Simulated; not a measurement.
**C₂H₆AlClSi: Born-Oppenheimer dynamics**

Aim: follow C₂H₆AlClSi for 20 steps with a Nosé-Hoover thermostat (700 K) and see how far bonds stretch and how energy moves between motion and potential.

Program: an electronic-structure code, Gaussian basis. Level of theory: BLYP/def2-SVP. These are calculated values, not measurements.

**1. Structure used throughout**

The structure was relaxed beforehand with PBE0-D4 in a triple-zeta def2 set.

11 atoms, charge 0, spin multiplicity 1.

Atoms are counted from 1 here; the program's logs count them from 0.

Bond lengths: Cl1–Al2 2.101 Å, Al2–C3 1.967 Å, Al2–Si5 2.411 Å, C3–C4 1.555 Å, C3–H6 1.091 Å, C3–H7 1.097 Å, C4–Si5 1.925 Å, C4–H8 1.094 Å, C4–H9 1.095 Å, Si5–H10 1.492 Å, Si5–H11 1.490 Å. Angles: Cl1–Al2–C3 134.0°, Cl1–Al2–Si5 146.8°, C3–Al2–Si5 78.9°, Al2–C3–C4 95.3°, Al2–C3–H6 121.9°, Al2–C3–H7 108.1°, C4–C3–H6 114.0°, C4–C3–H7 110.3°, H6–C3–H7 106.7°, C3–C4–Si5 106.9°, C3–C4–H8 112.9°, C3–C4–H9 109.9°, Si5–C4–H8 113.2°, Si5–C4–H9 106.8°, H8–C4–H9 107.0°, Al2–Si5–C4 73.3°, Al2–Si5–H10 115.7°, Al2–Si5–H11 128.4° and more.

As a file:

```mol
C2H6AlClSi
  3D, bonds by distance, orders not assigned

 11 11  0  0  0  0  0  0  0  0999 V2000
   -3.6787    0.0558   -0.4544 Cl  0  0
   -1.5806    0.0749   -0.3413 Al  0  0
   -0.2883    0.7620    0.9730 C   0  0
    0.8802   -0.1581    0.5198 C   0  0
    0.4978   -0.6974   -1.2877 Si  0  0
   -0.4849    0.7325    2.0460 H   0  0
   -0.0691    1.8070    0.7207 H   0  0
    1.8611    0.3131    0.6301 H   0  0
    0.8933   -1.0705    1.1253 H   0  0
    1.1355    0.2146   -2.2820 H   0  0
    0.8989   -2.0909   -1.6287 H   0  0
  1  2  8  0
  2  3  8  0
  3  4  8  0
  4  5  8  0
  3  6  8  0
  3  7  8  0
  4  8  8  0
  4  9  8  0
  5 10  8  0
  5 11  8  0
  2  5  8  0
M  END
```

**2. The run**

in.yaml

```yaml
crystal:
  periodic: [false, false, false]
  atoms:
    - {symbol: Cl, position_ang: [-3.678748, 0.055847, -0.454386]}
    - {symbol: Al, position_ang: [-1.580562, 0.074873, -0.341307]}
    - {symbol: C, position_ang: [-0.288312, 0.762021, 0.972960]}
    - {symbol: C, position_ang: [0.880239, -0.158144, 0.519759]}
    - {symbol: Si, position_ang: [0.497780, -0.697375, -1.287708]}
    - {symbol: H, position_ang: [-0.484905, 0.732490, 2.045994]}
    - {symbol: H, position_ang: [-0.069136, 1.806971, 0.720685]}
    - {symbol: H, position_ang: [1.861110, 0.313122, 0.630127]}
    - {symbol: H, position_ang: [0.893323, -1.070548, 1.125341]}
    - {symbol: H, position_ang: [1.135529, 0.214635, -2.282008]}
    - {symbol: H, position_ang: [0.898882, -2.090891, -1.628658]}
basis:
  gaussian: {orbitals: def2-SVP}
hamiltonian: {xc: {name: BLYP}}
md: {timestep: 1 fs, n_steps: 20, ensemble: nvt_nose_hoover, temperature: 700, initial_velocities: maxwell_boltzmann, seed: 352}
```

The run is started by

```console
dft run in.yaml --threads 4 --pin off --events-out ev --progress --plain --max-ram 10444MiB
```

What it wrote:

```text
Functional definition: BLYP
  name "BLYP"
  cite "Becke, Phys. Rev. A 38, 3098 (1988) doi:10.1103/PhysRevA.38.3098"
  cite "Lee, Yang & Parr, Phys. Rev. B 37, 785 (1988) doi:10.1103/PhysRevB.37.785"
  parameter beta = 0.0042
  parameter a = 0.04918
  parameter b = 0.132
  parameter c = 0.2533
  parameter d = 0.349
  exchange = b88_x(beta = beta)
  correlation = lyp_c(a = a, b = b, c = c, d = d)
1248 factors; their error is unknown
mean field evaluation 1: about -29145.1612 eV, gradient 7.0e1 eV
mean field evaluation 2: about -29046.2437 eV, gradient 1.6e2 eV
mean field evaluation 4: about -29158.0557 eV, gradient 1.3e1 eV
mean field evaluation 8: about -29158.5164 eV, gradient 2.7e-1 eV
mean field evaluation 16: about -29158.4318 eV, gradient 1.9e-3 eV
mean field -29158.43179546 eV, -1071.5526041880 hartree, gradient 2.9e-5 eV, S^2 0.000000; 0 other end points of the search recorded, 0 dependent functions left out
the calculation of the forces begins
reference -29158.43215535 eV, -1071.5526174140 hartree; 31, 31 occupied and 81, 81 virtual orbitals, 1248 factors
md step     0: t =     0.00 fs  T =   700.0 K  F+E_penalty+E_count = -29158.43179546 eV  E_kin = 0.814338 eV  conserved = -29157.61745746 eV  (29 SCF iters)
these checks for a lower state are left out or cut short: starts, cluster_reference, orbital_swaps, neighbouring_geometries, increment
1248 factors; their error is unknown
mean field -29158.42478961 eV, -1071.5523467278 hartree, gradient 1.8e-5 eV, S^2 0.000000; 0 other end points of the search recorded, 0 dependent functions left out
the calculation of the forces begins
reference -29158.42514922 eV, -1071.5523599436 hartree; 31, 31 occupied and 81, 81 virtual orbitals, 1248 factors
md step     1: t =     1.00 fs  T =   693.7 K  F+E_penalty+E_count = -29158.42478961 eV  E_kin = 0.806995 eV  conserved = -29157.61779523 eV  (30 SCF iters)
these checks for a lower state are left out or cut short: starts, cluster_reference, orbital_swaps, neighbouring_geometries, increment
1248 factors; their error is unknown
mean field evaluation 32: about -29158.3665 eV, gradient 1.4e-3 eV
mean field -29158.36647411 eV, -1071.5502036728 hartree, gradient 1.8e-5 eV, S^2 0.000000; 0 other end points of the search recorded, 0 dependent functions left out
the calculation of the forces begins
reference -29158.36683408 eV, -1071.5502169014 hartree; 31, 31 occupied and 81, 81 virtual orbitals, 1248 factors
md step     2: t =     2.00 fs  T =   644.6 K  F+E_penalty+E_count = -29158.36647411 eV  E_kin = 0.749868 eV  conserved = -29157.61660888 eV  (31 SCF iters)
these checks for a lower state are left out or cut short: starts, cluster_reference, orbital_swaps, neighbouring_geometries, increment
1248 factors; their error is unknown
mean field -29158.27521734 eV, -1071.5468500486 hartree, gradient 1.8e-5 eV, S^2 0.000000; 0 other end points of the search recorded, 0 dependent functions left out
the calculation of the forces begins
reference -29158.27557812 eV, -1071.5468633068 hartree; 31, 31 occupied and 81, 81 virtual orbitals, 1248 factors
md step     3: t =     3.00 fs  T =   567.6 K  F+E_penalty+E_count = -29158.27521734 eV  E_kin = 0.660302 eV  conserved = -29157.61493228 eV  (31 SCF iters)
these checks for a lower state are left out or cut short: starts, cluster_reference, orbital_swaps, neighbouring_geometries, increment
1248 factors; their error is unknown
mean field -29158.17798391 eV, -1071.5432767857 hartree, gradient 1.8e-5 eV, S^2 0.000000; 0 other end points of the search recorded, 0 dependent functions left out
the calculation of the forces begins
reference -29158.17834546 eV, -1071.5432900726 hartree; 31, 31 occupied and 81, 81 virtual orbitals, 1248 factors
md step     4: t =     4.00 fs  T =   485.3 K  F+E_penalty+E_count = -29158.17798391 eV  E_kin = 0.564521 eV  conserved = -29157.61351490 eV  (31 SCF iters)
these checks for a lower state are left out or cut short: starts, cluster_reference, orbital_swaps, neighbouring_geometries, increment
1248 factors; their error is unknown
mean field -29158.09728212 eV, -1071.5403110497 hartree, gradient 1.7e-5 eV, S^2 0.000000; 0 other end points of the search recorded, 0 dependent functions left out
the calculation of the forces begins
reference -29158.09764406 eV, -1071.5403243509 hartree; 31, 31 occupied and 81, 81 virtual orbitals, 1248 factors
md step     5: t =     5.00 fs  T =   416.4 K  F+E_penalty+E_count = -29158.09728212 eV  E_kin = 0.484389 eV  conserved = -29157.61300692 eV  (30 SCF iters)
these checks for a lower state are left out or cut short: starts, cluster_reference, orbital_swaps, neighbouring_geometries, increment
1248 factors; their error is unknown
mean field -29158.04095653 eV, -1071.5382411225 hartree, gradient 1.7e-5 eV, S^2 0.000000; 0 other end points of the search recorded, 0 dependent functions left out
the calculation of the forces begins
reference -29158.04131831 eV, -1071.5382544177 hartree; 31, 31 occupied and 81, 81 virtual orbitals, 1248 factors
md step     6: t =     6.00 fs  T =   367.5 K  F+E_penalty+E_count = -29158.04095653 eV  E_kin = 0.427488 eV  conserved = -29157.61367342 eV  (31 SCF iters)
these checks for a lower state are left out or cut short: starts, cluster_reference, orbital_swaps, neighbouring_geometries, increment
1248 factors; their error is unknown
mean field evaluation 64: about -29158.0839 eV, gradient 7.8e-3 eV
mean field -29157.99965755 eV, -1071.5367234130 hartree, gradient 1.7e-5 eV, S^2 0.000000; 0 other end points of the search recorded, 0 dependent functions left out
the calculation of the forces begins
reference -29158.00001865 eV, -1071.5367366832 hartree; 31, 31 occupied and 81, 81 virtual orbitals, 1248 factors
md step     7: t =     7.00 fs  T =   331.3 K  F+E_penalty+E_count = -29157.99965755 eV  E_kin = 0.385437 eV  conserved = -29157.61454425 eV  (31 SCF iters)
these checks for a lower state are left out or cut short: starts, cluster_reference, orbital_swaps, neighbouring_geometries, increment
1248 factors; their error is unknown
mean field -29157.96226914 eV, -1071.5353494142 hartree, gradient 1.7e-5 eV, S^2 0.000000; 0 other end points of the search recorded, 0 dependent functions left out
the calculation of the forces begins
reference -29157.96262926 eV, -1071.5353626484 hartree; 31, 31 occupied and 81, 81 virtual orbitals, 1248 factors
md step     8: t =     8.00 fs  T =   299.7 K  F+E_penalty+E_count = -29157.96226914 eV  E_kin = 0.348681 eV  conserved = -29157.61405782 eV  (31 SCF iters)
these checks for a lower state are left out or cut short: starts, cluster_reference, orbital_swaps, neighbouring_geometries, increment
1248 factors; their error is unknown
mean field -29157.93694749 eV, -1071.5344188609 hartree, gradient 1.8e-5 eV, S^2 0.000000; 0 other end points of the search recorded, 0 dependent functions left out
the calculation of the forces begins
reference -29157.93730658 eV, -1071.5344320572 hartree; 31, 31 occupied and 81, 81 virtual orbitals, 1248 factors
md step     9: t =     9.00 fs  T =   279.2 K  F+E_penalty+E_count = -29157.93694749 eV  E_kin = 0.324761 eV  conserved = -29157.61282917 eV  (31 SCF iters)
these checks for a lower state are left out or cut short: starts, cluster_reference, orbital_swaps, neighbouring_geometries, increment
1248 factors; their error is unknown
mean field -29157.94045920 eV, -1071.5345479139 hartree, gradient 1.8e-5 eV, S^2 0.000000; 0 other end points of the search recorded, 0 dependent functions left out
the calculation of the forces begins
reference -29157.94081743 eV, -1071.5345610786 hartree; 31, 31 occupied and 81, 81 virtual orbitals, 1248 factors
md step    10: t =    10.00 fs  T =   281.8 K  F+E_penalty+E_count = -29157.94045920 eV  E_kin = 0.327867 eV  conserved = -29157.61344161 eV  (31 SCF iters)
these checks for a lower state are left out or cut short: starts, cluster_reference, orbital_swaps, neighbouring_geometries, increment
1248 factors; their error is unknown
mean field evaluation 96: about -29157.9636 eV, gradient 1.9e-5 eV
mean field -29157.96356417 eV, -1071.5353970056 hartree, gradient 1.9e-5 eV, S^2 0.000000; 0 other end points of the search recorded, 0 dependent functions left out
the calculation of the forces begins
reference -29157.96392185 eV, -1071.5354101501 hartree; 31, 31 occupied and 81, 81 virtual orbitals, 1248 factors
md step    11: t =    11.00 fs  T =   300.2 K  F+E_penalty+E_count = -29157.96356417 eV  E_kin = 0.349178 eV  conserved = -29157.61549153 eV  (31 SCF iters)
these checks for a lower state are left out or cut short: starts, cluster_reference, orbital_swaps, neighbouring_geometries, increment
1248 factors; their error is unknown
mean field -29157.97641549 eV, -1071.5358692831 hartree, gradient 2.0e-5 eV, S^2 0.000000; 0 other end points of the search recorded, 0 dependent functions left out
the calculation of the forces begins
reference -29157.97677302 eV, -1071.5358824219 hartree; 31, 31 occupied and 81, 81 virtual orbitals, 1248 factors
md step    12: t =    12.00 fs  T =   310.8 K  F+E_penalty+E_count = -29157.97641549 eV  E_kin = 0.361566 eV  conserved = -29157.61626405 eV  (31 SCF iters)
these checks for a lower state are left out or cut short: starts, cluster_reference, orbital_swaps, neighbouring_geometries, increment
1248 factors; their error is unknown
mean field -29157.96589328 eV, -1071.5354825989 hartree, gradient 2.1e-5 eV, S^2 0.000000; 0 other end points of the search recorded, 0 dependent functions left out
the calculation of the forces begins
reference -29157.96625104 eV, -1071.5354957464 hartree; 31, 31 occupied and 81, 81 virtual orbitals, 1248 factors
md step    13: t =    13.00 fs  T =   302.9 K  F+E_penalty+E_count = -29157.96589328 eV  E_kin = 0.352322 eV  conserved = -29157.61533562 eV  (31 SCF iters)
these checks for a lower state are left out or cut short: starts, cluster_reference, orbital_swaps, neighbouring_geometries, increment
1248 factors; their error is unknown
mean field -29157.94429844 eV, -1071.5346890030 hartree, gradient 2.3e-5 eV, S^2 0.000000; 0 other end points of the search recorded, 0 dependent functions left out
the calculation of the forces begins
reference -29157.94465676 eV, -1071.5347021711 hartree; 31, 31 occupied and 81, 81 virtual orbitals, 1248 factors
md step    14: t =    14.00 fs  T =   285.8 K  F+E_penalty+E_count = -29157.94429844 eV  E_kin = 0.332440 eV  conserved = -29157.61399825 eV  (31 SCF iters)
these checks for a lower state are left out or cut short: starts, cluster_reference, orbital_swaps, neighbouring_geometries, increment
1248 factors; their error is unknown
mean field -29157.93164116 eV, -1071.5342238569 hartree, gradient 2.4e-5 eV, S^2 0.000000; 0 other end points of the search recorded, 0 dependent functions left out
the calculation of the forces begins
reference -29157.93200030 eV, -1071.5342370548 hartree; 31, 31 occupied and 81, 81 virtual orbitals, 1248 factors
md step    15: t =    15.00 fs  T =   275.9 K  F+E_penalty+E_count = -29157.93164116 eV  E_kin = 0.321005 eV  conserved = -29157.61317393 eV  (31 SCF iters)
these checks for a lower state are left out or cut short: starts, cluster_reference, orbital_swaps, neighbouring_geometries, increment
1248 factors; their error is unknown
mean field evaluation 128: about -29157.9400 eV, gradient 2.4e-1 eV
mean field -29157.94013640 eV, -1071.5345360511 hartree, gradient 2.4e-5 eV, S^2 0.000000; 0 other end points of the search recorded, 0 dependent functions left out
the calculation of the forces begins
reference -29157.94049660 eV, -1071.5345492883 hartree; 31, 31 occupied and 81, 81 virtual orbitals, 1248 factors
md step    16: t =    16.00 fs  T =   283.4 K  F+E_penalty+E_count = -29157.94013640 eV  E_kin = 0.329709 eV  conserved = -29157.61340031 eV  (30 SCF iters)
these checks for a lower state are left out or cut short: starts, cluster_reference, orbital_swaps, neighbouring_geometries, increment
1248 factors; their error is unknown
mean field -29157.96538114 eV, -1071.5354637780 hartree, gradient 2.5e-5 eV, S^2 0.000000; 0 other end points of the search recorded, 0 dependent functions left out
the calculation of the forces begins
reference -29157.96574271 eV, -1071.5354770654 hartree; 31, 31 occupied and 81, 81 virtual orbitals, 1248 factors
md step    17: t =    17.00 fs  T =   304.4 K  F+E_penalty+E_count = -29157.96538114 eV  E_kin = 0.354099 eV  conserved = -29157.61475527 eV  (31 SCF iters)
these checks for a lower state are left out or cut short: starts, cluster_reference, orbital_swaps, neighbouring_geometries, increment
1248 factors; their error is unknown
mean field -29157.98657361 eV, -1071.5362425869 hartree, gradient 2.5e-5 eV, S^2 0.000000; 0 other end points of the search recorded, 0 dependent functions left out
the calculation of the forces begins
reference -29157.98693682 eV, -1071.5362559347 hartree; 31, 31 occupied and 81, 81 virtual orbitals, 1248 factors
1248 factors; their error is unknown
mean field evaluation 160: about -29157.9866 eV, gradient 3.3e-2 eV
mean field -29157.98657361 eV, -1071.5362425869 hartree, gradient 3.0e-5 eV, S^2 0.000000; 1 other end points of the search recorded, 0 dependent functions left out
the calculation of the forces begins
reference -29157.98693682 eV, -1071.5362559347 hartree; 31, 31 occupied and 81, 81 virtual orbitals, 1248 factors
md step    18: t =    18.00 fs  T =   321.9 K  F+E_penalty+E_count = -29157.98657361 eV  E_kin = 0.374508 eV  conserved = -29157.61611303 eV  (30 SCF iters)
these checks for a lower state are left out or cut short: starts, cluster_reference, orbital_swaps, neighbouring_geometries, increment
1248 factors; their error is unknown
mean field -29157.98442570 eV, -1071.5361636529 hartree, gradient 2.5e-5 eV, S^2 0.000000; 0 other end points of the search recorded, 0 dependent functions left out
the calculation of the forces begins
reference -29157.98479069 eV, -1071.5361770661 hartree; 31, 31 occupied and 81, 81 virtual orbitals, 1248 factors
md step    19: t =    19.00 fs  T =   320.9 K  F+E_penalty+E_count = -29157.98442570 eV  E_kin = 0.373364 eV  conserved = -29157.61573987 eV  (30 SCF iters)
these checks for a lower state are left out or cut short: starts, cluster_reference, orbital_swaps, neighbouring_geometries, increment
1248 factors; their error is unknown
mean field -29157.96528884 eV, -1071.5354603860 hartree, gradient 2.5e-5 eV, S^2 0.000000; 0 other end points of the search recorded, 0 dependent functions left out
the calculation of the forces begins
reference -29157.96565553 eV, -1071.5354738617 hartree; 31, 31 occupied and 81, 81 virtual orbitals, 1248 factors
1248 factors; their error is unknown
mean field evaluation 192: about -29158.0505 eV, gradient 1.5e-1 eV
mean field -29157.96528884 eV, -1071.5354603860 hartree, gradient 3.0e-5 eV, S^2 0.000000; 1 other end points of the search recorded, 0 dependent functions left out
the calculation of the forces begins
reference -29157.96565553 eV, -1071.5354738617 hartree; 31, 31 occupied and 81, 81 virtual orbitals, 1248 factors
md step    20: t =    20.00 fs  T =   306.6 K  F+E_penalty+E_count = -29157.96528884 eV  E_kin = 0.356686 eV  conserved = -29157.61393741 eV  (30 SCF iters)
Total energy: -29157.96565553 eV, -1071.5354738617 hartree
Atom 0 at    -3.689018     0.056927    -0.462131 Å, force     0.418125    -0.188036    -0.016633 eV/Å
Atom 1 at    -1.526360     0.039033    -0.315023 Å, force    -0.629587     1.072289     0.185613 eV/Å
Atom 2 at    -0.338790     0.879552     1.063624 Å, force     0.638727    -2.708081    -0.683469 eV/Å
Atom 3 at     0.892598    -0.150620     0.610820 Å, force    -2.017050     0.105679    -0.428563 eV/Å
Atom 4 at     0.467666    -0.711157    -1.402130 Å, force     1.371751    -0.933755     1.442437 eV/Å
Atom 5 at    -0.554425     0.749340     2.131694 Å, force    -0.157963     0.122634     0.307654 eV/Å
Atom 6 at    -0.071954     1.896919     0.864876 Å, force     0.222536     1.288652    -0.283729 eV/Å
Atom 7 at     1.858089     0.347266     0.637016 Å, force     0.663694     0.172499     0.108383 eV/Å
Atom 8 at     0.854890    -1.020552     1.319481 Å, force     0.257943     0.220462    -0.441110 eV/Å
Atom 9 at     1.584333    -0.019643    -2.161800 Å, force    -0.515092     0.127896    -0.203335 eV/Å
Atom 10 at     0.767462    -2.232304    -1.588288 Å, force    -0.253084     0.719761     0.012752 eV/Å
Dipole moment:     0.215431     0.016812     0.062865 e Å
```

Run time: 16 s. Hardware: 4 threads of Intel Xeon 6975P-C, shared host.

**3. The trajectory**

Step by step, with energies from the first frame:

```
time (fs)  T (K)  potential (meV)  conserved (meV)  C3–C4 (Å)
      0.0    700              0.0             0.00      1.555
      1.0    694              7.0            -0.34      1.532
      2.0    645             65.3             0.85      1.510
      3.0    568            156.6             2.52      1.490
      4.0    485            253.8             3.94      1.475
      5.0    416            334.5             4.45      1.464
      6.0    367            390.8             3.78      1.459
      7.0    331            432.1             2.91      1.459
      8.0    300            469.5             3.40      1.465
      9.0    279            494.8             4.63      1.475
     10.0    282            491.3             4.01      1.488
     11.0    300            468.2             1.96      1.503
     12.0    311            455.4             1.19      1.520
     13.0    303            465.9             2.12      1.538
     14.0    286            487.5             3.46      1.557
     15.0    276            500.2             4.28      1.577
     16.0    283            491.7             4.06      1.597
     17.0    304            466.4             2.70      1.617
     18.0    322            445.2             1.34      1.636
     19.0    321            447.4             1.72      1.653
     20.0    307            466.5             3.52      1.668
```

Positions (Å) and forces (eV/Å) at 20.0 fs:

```xyz
11

Cl   -3.689    0.057   -0.462    0.418   -0.188   -0.017
Al   -1.526    0.039   -0.315   -0.630    1.072    0.186
C    -0.339    0.880    1.064    0.639   -2.708   -0.683
C     0.893   -0.151    0.611   -2.017    0.106   -0.429
Si    0.468   -0.711   -1.402    1.372   -0.934    1.442
H    -0.554    0.749    2.132   -0.158    0.123    0.308
H    -0.072    1.897    0.865    0.223    1.289   -0.284
H     1.858    0.347    0.637    0.664    0.172    0.108
H     0.855   -1.021    1.319    0.258    0.220   -0.441
H     1.584   -0.020   -2.162   -0.515    0.128   -0.203
H     0.767   -2.232   -1.588   -0.253    0.720    0.013
```

**4. Outcome**

| quantity | value |
| --- | --- |
| length | 20 steps of 1.0 fs |
| temperature, first and last frame | 700, 307 K |
| temperature, second half | mean 300 K, from 276 to 322 K |
| swing of the potential | 500 meV |
| largest change of the conserved energy | 4.63 meV |
| range of C3–C4 | 1.459 to 1.668 Å |

**Reading.** From 700 K at the start the temperature swings between 276 and 700 K: with 11 atoms it has no steady value yet; starting near a minimum, about half of the kinetic energy flows into the potential. The conserved energy moves by 4.63 meV, 0.9 % of the potential's swing, so the step is short enough for this stretch. C3–C4 swings as far as any bond, by 0.21 Å; no bond breaks. A run of 20 fs gives no averages.
